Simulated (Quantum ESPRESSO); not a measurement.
## GaAs: zone-centre phonons under several settings

```
As Ga
1.0
     3.99359    0.00000    0.00000
    -1.99680    3.45855    0.00000
     0.00000    0.00000    6.58611
As Ga
2 2
Direct
  0.66667 0.33333 0.87402
  0.33333 0.66667 0.37402
  0.66667 0.33333 0.49998
  0.33333 0.66667 0.99998
```

Measurements of this composition are mostly on another form, of space group No. 216.


```tsv
level	potentials	cutoff (eV)	pressure (GPa)	lowest optical mode without the field (cm⁻¹)	highest optical mode without the field (cm⁻¹)
LDA	PseudoDojo 0.4.1 SR LDA standard	1088	?	?	?
PBEsol	PseudoDojo 0.4.1 SR PBEsol standard	1143	-0.2	55	263
```

Question: What stands in the row left open?

Answer: Pressure -2.5 GPa; lowest optical mode without the field 58 cm⁻¹; highest optical mode without the field 259 cm⁻¹.

Caveats: all runs use coarse meshes.

For the row left open. Caveat: the k mesh is coarse (spacing up to 0.48 Å⁻¹), so the values aren't converged.

Wall time of the runs: LDA phonon run, 30 min; PBEsol phonon run, 32 min. They ran on one thread of Arm Neoverse V1. The times give a sense of scale, and aren't a controlled comparison. The hosts were shared with other jobs, which can slow a run.
